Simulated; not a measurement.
# MoS₂: slide and opening across a plane, part 2 of 2

How does the energy of MoS₂ (R3m, No. 160; 9 atoms in the cell) change over two coordinates at once? A grid of runs gives the map.

DFT PBEsol+D3(BJ), scalar-relativistic, plane waves, PAW. The steps go on from the part before.

## (9) Changing settings: mp_grid.shift [0.5, 0.5, 0.5], hubbard.sites [{species: Mo, l: d, u_eff: 6.0}], hubbard.double_counting fll, ecutwfc left out

input.yaml reads:

```yaml
crystal:
  lattice:
    - [-3.1157188068, 0.0, 0.0]
    - [-1.5578594034, -2.6982916378, 0.0]
    - [0.0, -1.0e-10, 19.557072316]
  atoms:
    - { symbol: Mo, position: [0.6666666667, 0.6666666667, 0.1479674225] }
    - { symbol: Mo, position: [1.0, 0.0, 0.7396399059] }
    - { symbol: Mo, position: [0.3333333333, 0.3333333333, 0.4438036642] }
    - { symbol: S, position: [0.6666666667, 0.6666666667, 0.8193055305] }
    - { symbol: S, position: [1.0, 0.0, 0.5234692888] }
    - { symbol: S, position: [0.3333333333, 0.3333333333, 0.2276330472] }
    - { symbol: S, position: [0.6666666667, 0.6666666667, 0.6598411679] }
    - { symbol: S, position: [1.0, 0.0, 0.3640049263] }
    - { symbol: S, position: [0.3333333333, 0.3333333333, 0.0681686846] }
kpoints:
  mp_grid: { grid: [12, 12, 2], shift: [0.5, 0.5, 0.5] }
hamiltonian:
  xc: pbesol
  pseudopotentials: { kind: paw, paw: { folder: soft_1 } }
  dispersion: d3bj
  hubbard: { sites: [{ species: Mo, l: d, u_eff: 6.0 }], double_counting: fll }
scf:
  occupations: { method: gaussian, width: 0.05 }
output:
  forces: true
  eigenvalues: true
  stress: true
```

Launch:

```bash
$ dft run input.yaml --threads 2 --pin off --max-ram 4096MiB --backend cpu --events-out ev --progress --plain --runs-dir out
```

Standard output (excerpt; [...] marks lines left out):

```text
Warning: <dir> the record states the generating functional pbe (its physics header spells it `PBE`), which answers neither for hamiltonian.xc's functional nor for the pbesol family's — results may be inconsistent (PPs are generated against a specific XC)
[...]
Warning: crystal.symmetry: narrowed to the stabiliser of the k-point mesh — unitary ops 6 → 2; excluded 4 operations that carry a point of the 12×12×2 mesh (shift [0.5, 0.5, 0.5]) off the mesh (the run samples exactly the mesh kpoints.mp_grid names, as under crystal.symmetry.detect: [...]
Warning: RAYON_NUM_THREADS=2 ignored (pool sized by the plan → 2); use --threads N
[...]
--- Forces (eV/Å), atoms counted from 1 ---
  atom   1  Mo    -0.00008236    -0.00004755     0.00745355
  atom   2  Mo    -0.00008214    -0.00004743    -0.03375096
  atom   3  Mo    -0.00008575    -0.00004951     0.02087172
  atom   4  S      0.00004071     0.00002351     0.10638109
  atom   5  S      0.00004493     0.00002594    -0.03499822
  atom   6  S      0.00004444     0.00002566    -0.00279909
  atom   7  S      0.00003911     0.00002258     0.01038368
  atom   8  S      0.00004064     0.00002346     0.01492066
[...]
--- Stress (GPa, compression-positive) ---
        0.209529      -0.000544      -0.000006
       -0.000544       0.210158      -0.000003
       -0.000006      -0.000003      -0.591623
  P = ⅓ Tr σ = -0.0573 GPa (-0.573 kbar)
--- Band table (eV; the first three rows and the last of 78) ---
[...]
Occupation matrices written to <dir>
```

Wall time 69 s (2 threads of Arm Neoverse N1, shared host); peak memory 0.95 GiB.

```csv
run,ending,energy change,pressure (GPa),gap (eV),force (eV/Å),cycles,time
step 8,converged,0,0.0,0.73,0.14,11,29 s
variant,converged,+2.47 eV/atom (Hubbard term changed: no physical gain or loss),-0.1,0.85,0.11,12,69 s
```

Changing the k-point mesh, Hubbard U and double counting of the Hubbard term moves the energy by +2.47 eV/atom, and the gap on the mesh goes from 0.73 to 0.85 eV and the largest force goes from 0.14 to 0.11 eV/Å. The U term adds an energy of its own, so the shift says nothing about which run is better. A gap read on a mesh depends on which points the mesh holds, and a coarse mesh shifts the density too. Cost: 12 SCF cycles against 11, 69 s against 29 s.

## (10) The run at (0.333, −0.25 Å)

input.yaml reads:

```yaml
crystal:
  lattice:
    - [-3.1157188068, 0.0, 0.0]
    - [-1.5578594034, -2.6982916378, 0.0]
    - [-0.5192864678, 0.8994305459, 17.107072316]
  atoms:
    - { symbol: Mo, position: [0.6102804437, 0.7230528897, 0.169158669] }
    - { symbol: Mo, position: [0.718144035, 0.281855965, 0.8455678949] }
    - { symbol: Mo, position: [0.1642122393, 0.5024544273, 0.507363282] }
    - { symbol: S, position: [0.3544523728, 0.9788809605, 0.9366428816] }
    - { symbol: S, position: [0.8005205771, 0.1994794229, 0.5984382686] }
    - { symbol: S, position: [0.2465887815, 0.4200778852, 0.2602336556] }
    - { symbol: S, position: [0.4152197563, 0.918113577, 0.7543407311] }
    - { symbol: S, position: [0.8612879606, 0.1387120394, 0.4161361182] }
    - { symbol: S, position: [0.3073561649, 0.3593105017, 0.0779315052] }
basis:
  ecutwfc: 420
kpoints:
  mp_grid: { grid: [12, 12, 2] }
hamiltonian:
  xc: pbesol
  pseudopotentials: { kind: paw, paw: { folder: soft_1 } }
  dispersion: d3bj
scf:
  occupations: { method: gaussian, width: 0.05 }
output:
  forces: true
  stress: true
  eigenvalues: true
```

Launch:

```bash
$ dft run input.yaml --threads 2 --pin off --max-ram 4096MiB --backend cpu --events-out ev --progress --plain --runs-dir out
```

Standard output (excerpt; [...] marks lines left out):

```text
Warning: <dir> the record states the generating functional pbe (its physics header spells it `PBE`), which answers neither for hamiltonian.xc's functional nor for the pbesol family's — results may be inconsistent (PPs are generated against a specific XC)
[...]
Warning: RAYON_NUM_THREADS=2 ignored (pool sized by the plan → 2); use --threads N
[...]
[... 4 set-up lines as earlier in the session ...]
[...]
  atom   2  Mo     0.06233008     0.07693888    -0.14912543
  atom   3  Mo     0.00006165    -0.00069466     0.00542350
  atom   4  S      0.31622415     0.52951521    -0.80833025
  atom   5  S     -0.00090725    -0.00006441    -0.00290694
  atom   6  S     -0.02179607     0.01688412     0.01417685
  atom   7  S     -0.02567323     0.01050290     0.00443635
  atom   8  S     -0.00021498     0.00008593    -0.00335759
[...]
--- Stress (GPa, compression-positive) ---
        0.147573       0.510663      -1.094500
        0.510663       0.748904      -1.922582
       -1.094499      -1.922582       3.040369
  P = ⅓ Tr σ = 1.3123 GPa (13.123 kbar)
--- Band table (eV; the first three rows and the last of 148) ---
[...]
```

Run time: 73 s. Hardware: 2 threads of Arm Neoverse N1, shared host; peak memory 0.87 GiB.

On the map this point reads 596 mJ/m².

## (11) Point (0.333, 0.40 Å)

input.yaml reads:

```yaml
crystal:
  lattice:
    - [-3.1157188068, 0.0, 0.0]
    - [-1.5578594034, -2.6982916378, 0.0]
    - [-0.5192864678, 0.8994305459, 17.757072316]
  atoms:
    - { symbol: Mo, position: [0.6123444689, 0.7209888644, 0.1629665933] }
    - { symbol: Mo, position: [0.7284614102, 0.2715385898, 0.8146157694] }
    - { symbol: Mo, position: [0.1704029395, 0.4962637271, 0.4887911814] }
    - { symbol: S, position: [0.3658810187, 0.9674523147, 0.902356944] }
    - { symbol: S, position: [0.807822548, 0.192177452, 0.5765323559] }
    - { symbol: S, position: [0.2497640774, 0.4169025893, 0.2507077679] }
    - { symbol: S, position: [0.424424004, 0.9089093294, 0.7267279881] }
    - { symbol: S, position: [0.8663655333, 0.1336344667, 0.4009034001] }
    - { symbol: S, position: [0.3083070627, 0.358359604, 0.075078812] }
basis:
  ecutwfc: 420
kpoints:
  mp_grid: { grid: [12, 12, 2] }
hamiltonian:
  xc: pbesol
  pseudopotentials: { kind: paw, paw: { folder: soft_1 } }
  dispersion: d3bj
scf:
  occupations: { method: gaussian, width: 0.05 }
output:
  forces: true
  stress: true
  eigenvalues: true
  write_density: true
  write_potential: true
  elf: true
  volumetric_format: npy
```

Launch:

```bash
$ dft run input.yaml --threads 2 --pin off --max-ram 4096MiB --backend cpu --events-out ev --progress --plain --runs-dir out
```

Standard output (excerpt; [...] marks lines left out):

```text
[...]
SCF converged after 8 iterations
Free energy (F): -20014.003679 eV
[...]
E sigma→0 (E₀):  -20014.003679 eV
Fermi energy:    12.589215 eV
[...]
--- Forces (eV/Å), atoms counted from 1 ---
  atom   1  Mo    -0.00894553    -0.01672359    -0.02906557
  atom   2  Mo     0.01041224     0.01728982    -0.01360265
  atom   3  Mo     0.00001647    -0.00012690     0.01057811
[...]
  atom   5  S     -0.00017178    -0.00003680    -0.00592685
  atom   6  S     -0.00263051     0.00248305     0.01529434
  atom   7  S     -0.00346448     0.00099658    -0.00039982
  atom   8  S     -0.00001063     0.00003152    -0.00453186
[...]
--- Stress (GPa, compression-positive) ---
       -0.151047       0.084138      -0.218296
        0.084138      -0.051413      -0.383989
       -0.218296      -0.383989      -0.056956
  P = ⅓ Tr σ = -0.0865 GPa (-0.865 kbar)
--- Band table (eV; the first three rows and the last of 148) ---
[...]
```

Wall time 1.8 min (2 threads of Arm Neoverse N1, shared host); peak memory 0.89 GiB.

Density in a lattice plane of the grid's cell (edges 3.12 and 17.79 Å, at 0.134 of the third edge), which holds S.

Ten even steps from ' ' (0.03 e/Å³) to '@' (5.27 e/Å³):
```
    ..      
..::....    
........::--
--    ..**@@
  ......    
  ....      
            
..      ..::
..      ....
    ..      
..      ....
....    ..  
          ..
            
    ....    
    ..      
            
    ....    
    ....    
            
```
Columns run along the first of these edges and rows up along the second, over one cell in 6 and 20 even steps from the bottom left corner. Atoms in the plane (fractional): S at (0.87, 0.40).

ELF in the same plane.

Ten even steps from ' ' (0.01) to '@' (0.93):
```
##@@@@##..  
%%##==@@++::
--++**====++
++::--::####
++%%%%%%--::
++@@@@%%--  
::  ..  ::++
%%**  **%%**
%%**..**%%==
::::::::::::
##--..::####
--%%::**##  
@@++  ..%%@@
  --##**..  
..##%%%%++  
::==++++--::
--::....::--
..**%%%%##..
..##@@@@##..
    ..::..  
```
Columns run along the first of these edges and rows up along the second, over one cell in 6 and 20 even steps from the bottom left corner. Atoms in the plane (fractional): S at (0.87, 0.40).

Both are smooth fields of the valence electrons: close to the nuclei they are not physical.

The highest ELF values outside the cores: 0.94 in the shell around S, 0.9 Å from S; 0.94 beside S, off the lines to its neighbours, 0.9 Å from S; 0.86 on the S–Mo line, 0.8 Å from S.

On the map this point reads 176 mJ/m².

## (12) Grid point (0.333, 1.00 Å)

input.yaml reads:

```yaml
crystal:
  lattice:
    - [-3.1157188068, 0.0, 0.0]
    - [-1.5578594034, -2.6982916378, 0.0]
    - [-0.5192864678, 0.8994305459, 18.357072316]
  atoms:
    - { symbol: Mo, position: [0.6141199872, 0.7192133461, 0.1576400383] }
    - { symbol: Mo, position: [0.7373366356, 0.2626633644, 0.7879900933] }
    - { symbol: Mo, position: [0.1757283114, 0.4909383553, 0.4728150658] }
    - { symbol: S, position: [0.3757121827, 0.9576211506, 0.8728634519] }
    - { symbol: S, position: [0.8141038585, 0.1858961415, 0.5576884244] }
    - { symbol: S, position: [0.2524955344, 0.4141711323, 0.2425133969] }
    - { symbol: S, position: [0.4323416934, 0.9009916399, 0.7029749198] }
    - { symbol: S, position: [0.8707333692, 0.1292666308, 0.3877998923] }
    - { symbol: S, position: [0.3091250451, 0.3575416216, 0.0726248648] }
basis:
  ecutwfc: 420
kpoints:
  mp_grid: { grid: [12, 12, 2] }
hamiltonian:
  xc: pbesol
  pseudopotentials: { kind: paw, paw: { folder: soft_1 } }
  dispersion: d3bj
scf:
  occupations: { method: gaussian, width: 0.05 }
output:
  forces: true
  stress: true
  eigenvalues: true
```

Launch:

```bash
$ dft run input.yaml --threads 2 --pin off --max-ram 4096MiB --backend cpu --events-out ev --progress --plain --runs-dir out
```

Standard output (excerpt; [...] marks lines left out):

```text
[...]
SCF converged after 11 iterations
Free energy (F): -20013.927714 eV
[...]
E sigma→0 (E₀):  -20013.927714 eV
Fermi energy:    12.023607 eV
[...]
--- Forces (eV/Å), atoms counted from 1 ---
  atom   1  Mo    -0.00210176    -0.00258400    -0.03403036
  atom   2  Mo     0.00130396     0.00334749    -0.00327308
  atom   3  Mo     0.00000397    -0.00002010     0.01389721
[...]
  atom   5  S     -0.00003021    -0.00000792    -0.00795423
  atom   6  S     -0.00035480     0.00037762     0.01868270
  atom   7  S     -0.00049574     0.00009959    -0.00661292
  atom   8  S      0.00000363     0.00000341    -0.00538663
[...]
--- Stress (GPa, compression-positive) ---
       -0.114213       0.012588      -0.034825
        0.012588      -0.099222      -0.061371
       -0.034825      -0.061371      -0.533106
  P = ⅓ Tr σ = -0.2488 GPa (-2.488 kbar)
--- Band table (eV; the first three rows and the last of 148) ---
[...]
```

Wall time 1.7 min (2 threads of Arm Neoverse N1, shared host); peak memory 0.92 GiB.

Energy on the map's scale: 321 mJ/m².

## (13) Variant: ecutwfc 600 eV, mp_grid.grid [15, 15, 2]

input.yaml: that of step 12 with these lines changed.

```diff
@@ -16,5 +16,5 @@
 basis:
-  ecutwfc: 420
+  ecutwfc: "600 eV"
 kpoints:
-  mp_grid: { grid: [12, 12, 2] }
+  mp_grid: { grid: [15, 15, 2] }
 hamiltonian:
@@ -27,3 +27,3 @@
   forces: true
+  eigenvalues: true
   stress: true
-  eigenvalues: true
```

Launch:

```bash
$ dft run input.yaml --threads 2 --pin off --max-ram 4096MiB --backend cpu --events-out ev --progress --plain --runs-dir out
```

Standard output (excerpt; [...] marks lines left out):

```text
Warning: <dir> the record states the generating functional pbe (its physics header spells it `PBE`), which answers neither for hamiltonian.xc's functional nor for the pbesol family's — results may be inconsistent (PPs are generated against a specific XC)
[...]
Warning: RAYON_NUM_THREADS=2 ignored (pool sized by the plan → 2); use --threads N
[...]
[... 4 set-up lines as earlier in the session ...]
[...]
  atom   2  Mo     0.00130192     0.00334695    -0.00325784
  atom   3  Mo     0.00000298    -0.00002095     0.01391388
  atom   4  S      0.00709455     0.01044317     0.17455191
  atom   5  S     -0.00002898    -0.00000965    -0.00878711
  atom   6  S     -0.00035370     0.00037631     0.01783486
  atom   7  S     -0.00049619     0.00010204    -0.00579915
  atom   8  S      0.00000338     0.00000599    -0.00457327
[...]
--- Stress (GPa, compression-positive) ---
       -0.122835       0.012658      -0.034820
        0.012658      -0.107774      -0.061383
       -0.034820      -0.061383      -0.544157
  P = ⅓ Tr σ = -0.2583 GPa (-2.583 kbar)
--- Band table (eV; the first three rows and the last of 226) ---
[...]
```

It took 4.2 min on 2 threads of Arm Neoverse N1, shared host; peak memory 1.8 GiB.

```csv
run,ending,energy change,pressure (GPa),gap (eV),force (eV/Å),cycles,time
step 12,converged,0,-0.2,0.68,0.18,11,1.7 min
variant,converged,-0.8 meV/atom,-0.3,0.68,0.18,11,4.2 min
```

Changing the cutoff and k-point mesh moves the energy by -0.8 meV/atom. More than one kind of setting changed, and this run alone doesn't tell their shares apart. Cost: 4.2 min against 1.7 min.

## (14) Point (0.333, 0.00 Å)

input.yaml reads:

```yaml
crystal:
  lattice:
    - [-3.1157188068, 0.0, 0.0]
    - [-1.5578594034, -2.6982916378, 0.0]
    - [-0.5192864678, 0.8994305459, 17.357072316]
  atoms:
    - { symbol: Mo, position: [0.6110925942, 0.7222407391, 0.1667222173] }
    - { symbol: Mo, position: [0.7222037053, 0.2777962947, 0.833388884] }
    - { symbol: Mo, position: [0.1666481498, 0.5000185169, 0.5000555507] }
    - { symbol: S, position: [0.3589493048, 0.9743840285, 0.9231520856] }
    - { symbol: S, position: [0.8033937492, 0.1966062508, 0.5898187523] }
    - { symbol: S, position: [0.2478381937, 0.418828473, 0.256485419] }
    - { symbol: S, position: [0.4188414343, 0.914491899, 0.743475697] }
    - { symbol: S, position: [0.8632858788, 0.1367141212, 0.4101423637] }
    - { symbol: S, position: [0.3077303232, 0.3589363435, 0.0768090304] }
basis:
  ecutwfc: 420
kpoints:
  mp_grid: { grid: [12, 12, 2] }
hamiltonian:
  xc: pbesol
  pseudopotentials: { kind: paw, paw: { folder: soft_1 } }
  dispersion: d3bj
scf:
  occupations: { method: gaussian, width: 0.05 }
output:
  forces: true
  stress: true
  eigenvalues: true
```

Launch:

```bash
$ dft run input.yaml --threads 2 --pin off --max-ram 4096MiB --backend cpu --events-out ev --progress --plain --runs-dir out
```

Standard output (excerpt; [...] marks lines left out):

```text
[...]
SCF converged after 8 iterations
Free energy (F): -20013.946309 eV
[...]
E sigma→0 (E₀):  -20013.946309 eV
Fermi energy:    13.035429 eV
[...]
--- Forces (eV/Å), atoms counted from 1 ---
  atom   1  Mo    -0.02004509    -0.04963259     0.01971036
  atom   2  Mo     0.03358759     0.04523922    -0.06692908
  atom   3  Mo     0.00003621    -0.00037523     0.00757195
[...]
  atom   5  S     -0.00049602    -0.00006548    -0.00432794
  atom   6  S     -0.00979392     0.00833020     0.01447187
  atom   7  S     -0.01215523     0.00429115     0.00274462
  atom   8  S     -0.00008249     0.00007031    -0.00370230
[...]
--- Stress (GPa, compression-positive) ---
       -0.050037       0.266427      -0.626366
        0.266427       0.264416      -1.100584
       -0.626366      -1.100584       1.369038
  P = ⅓ Tr σ = 0.5278 GPa (5.278 kbar)
--- Band table (eV; the first three rows and the last of 148) ---
[...]
```

Run time: 79 s. Hardware: 2 threads of Arm Neoverse N1, shared host; peak memory 0.88 GiB.

On the map this point reads 285 mJ/m².

## (15) Point (0.000, 1.00 Å)

input.yaml reads:

```yaml
crystal:
  lattice:
    - [-3.1157188068, 0.0, 0.0]
    - [-1.5578594034, -2.6982916378, 0.0]
    - [0.0, -1.0e-10, 18.357072316]
  atoms:
    - { symbol: Mo, position: [0.6666666667, 0.6666666667, 0.1576400383] }
    - { symbol: Mo, position: [1.0, 0.0, 0.7879900933] }
    - { symbol: Mo, position: [0.3333333333, 0.3333333333, 0.4728150658] }
    - { symbol: S, position: [0.6666666667, 0.6666666667, 0.8728634519] }
    - { symbol: S, position: [1.0, 0.0, 0.5576884244] }
    - { symbol: S, position: [0.3333333333, 0.3333333333, 0.2425133969] }
    - { symbol: S, position: [0.6666666667, 0.6666666667, 0.7029749198] }
    - { symbol: S, position: [1.0, 0.0, 0.3877998923] }
    - { symbol: S, position: [0.3333333333, 0.3333333333, 0.0726248648] }
basis:
  ecutwfc: 420
kpoints:
  mp_grid: { grid: [12, 12, 2] }
hamiltonian:
  xc: pbesol
  pseudopotentials: { kind: paw, paw: { folder: soft_1 } }
  dispersion: d3bj
scf:
  occupations: { method: gaussian, width: 0.05 }
output:
  forces: true
  stress: true
  eigenvalues: true
```

Launch:

```bash
$ dft run input.yaml --threads 2 --pin off --max-ram 4096MiB --backend cpu --events-out ev --progress --plain --runs-dir out
```

Standard output (excerpt; [...] marks lines left out):

```text
Warning: <dir> the record states the generating functional pbe (its physics header spells it `PBE`), which answers neither for hamiltonian.xc's functional nor for the pbesol family's — results may be inconsistent (PPs are generated against a specific XC)
[...]
Warning: RAYON_NUM_THREADS=2 ignored (pool sized by the plan → 2); use --threads N
[...]
[... 4 set-up lines as earlier in the session ...]
[...]
  atom   2  Mo     0.00000000    -0.00000000     0.00127783
  atom   3  Mo    -0.00000000    -0.00000000     0.01327303
  atom   4  S     -0.00000000    -0.00000000     0.19420116
  atom   5  S      0.00000000     0.00000000    -0.00760483
  atom   6  S     -0.00000000    -0.00000000     0.01792301
  atom   7  S      0.00000000     0.00000000    -0.00675441
  atom   8  S      0.00000000     0.00000000    -0.00511077
[...]
--- Stress (GPa, compression-positive) ---
       -0.110440       0.000000      -0.000000
        0.000000      -0.110440       0.000000
       -0.000000       0.000000      -0.636719
  P = ⅓ Tr σ = -0.2859 GPa (-2.859 kbar)
--- Band table (eV; the first three rows and the last of 38) ---
[...]
```

Wall time 26 s (2 threads of Arm Neoverse N1, shared host); peak memory 0.49 GiB.

Energy on the map's scale: 308 mJ/m².

## (16) The map

20 points were computed, 10 more follow by symmetry. Energies in mJ/m², from the perfect crystal:

```tsv
opening across the cut (Å) ↓, slide along a1 − a2 (3.116 Å) →	0/6	1/6	2/6	3/6	4/6	5/6
2.20	617	617	617	617	617	617
1.00	308	312	321	325	321	312
0.40	85	114	176	209	176	114
0.00	0	90	285	391	285	90
−0.25	65	230	596	797	596	230
```

The pressure (GPa) at each point:

| opening across the cut (Å) ↓, slide along a1 − a2 (3.116 Å) → | 0/6 | 1/6 | 2/6 | 3/6 | 4/6 | 5/6 |
| --- | --- | --- | --- | --- | --- | --- |
| 2.20 | −0.05 | −0.05 | −0.05 | −0.05 | −0.05 | −0.05 |
| 1.00 | −0.29 | −0.27 | −0.25 | −0.24 | −0.25 | −0.27 |
| 0.40 | −0.29 | −0.22 | −0.09 | −0.01 | −0.09 | −0.22 |
| 0.00 | 0.00 | 0.17 | 0.53 | 0.71 | 0.53 | 0.17 |
| −0.25 | 0.47 | 0.74 | 1.31 | 1.60 | 1.31 | 0.74 |

## (17) Outcome

What follows sums up all 2 parts.

| quantity | value |
| --- | --- |
| lowest point | (0.000, 0.00 Å), 0 mJ/m² |
| highest computed point | (0.500, −0.25 Å), 797 mJ/m² above the lowest |
| pressure (GPa) | −0.29 at (0.000, 0.40 Å) to 1.60 at (0.500, −0.25 Å); 0.00 at the lowest point |
| time for all points | 26 min on 2 threads, shared host |
| step 5, run with hubbard.sites [{species: S, l: f, u_eff: 4.0}] (against step 4) | refused |
| step 9, run with mp_grid.shift [0.5, 0.5, 0.5], hubbard.sites [{species: Mo, l: d, u_eff: 6.0}], hubbard.double_counting fll, ecutwfc left out (against step 8) | +2.47 eV/atom; the gap on the mesh goes from 0.73 to 0.85 eV; the largest force goes from 0.14 to 0.11 eV/Å |
| step 13, run with ecutwfc 600 eV, mp_grid.grid [15, 15, 2] (against step 12) | -0.8 meV/atom |

**Reading.** The lowest computed point is at (0.000, 0.00 Å), which is the perfect crystal itself. The highest computed point, (0.500, −0.25 Å), lies 797 mJ/m² above the lowest. At the widest opening, 2.2 Å, the energy is 617 mJ/m² on average and varies by 0 mJ/m² with the slide; as the faces part it tends to the unrelaxed work of separation.
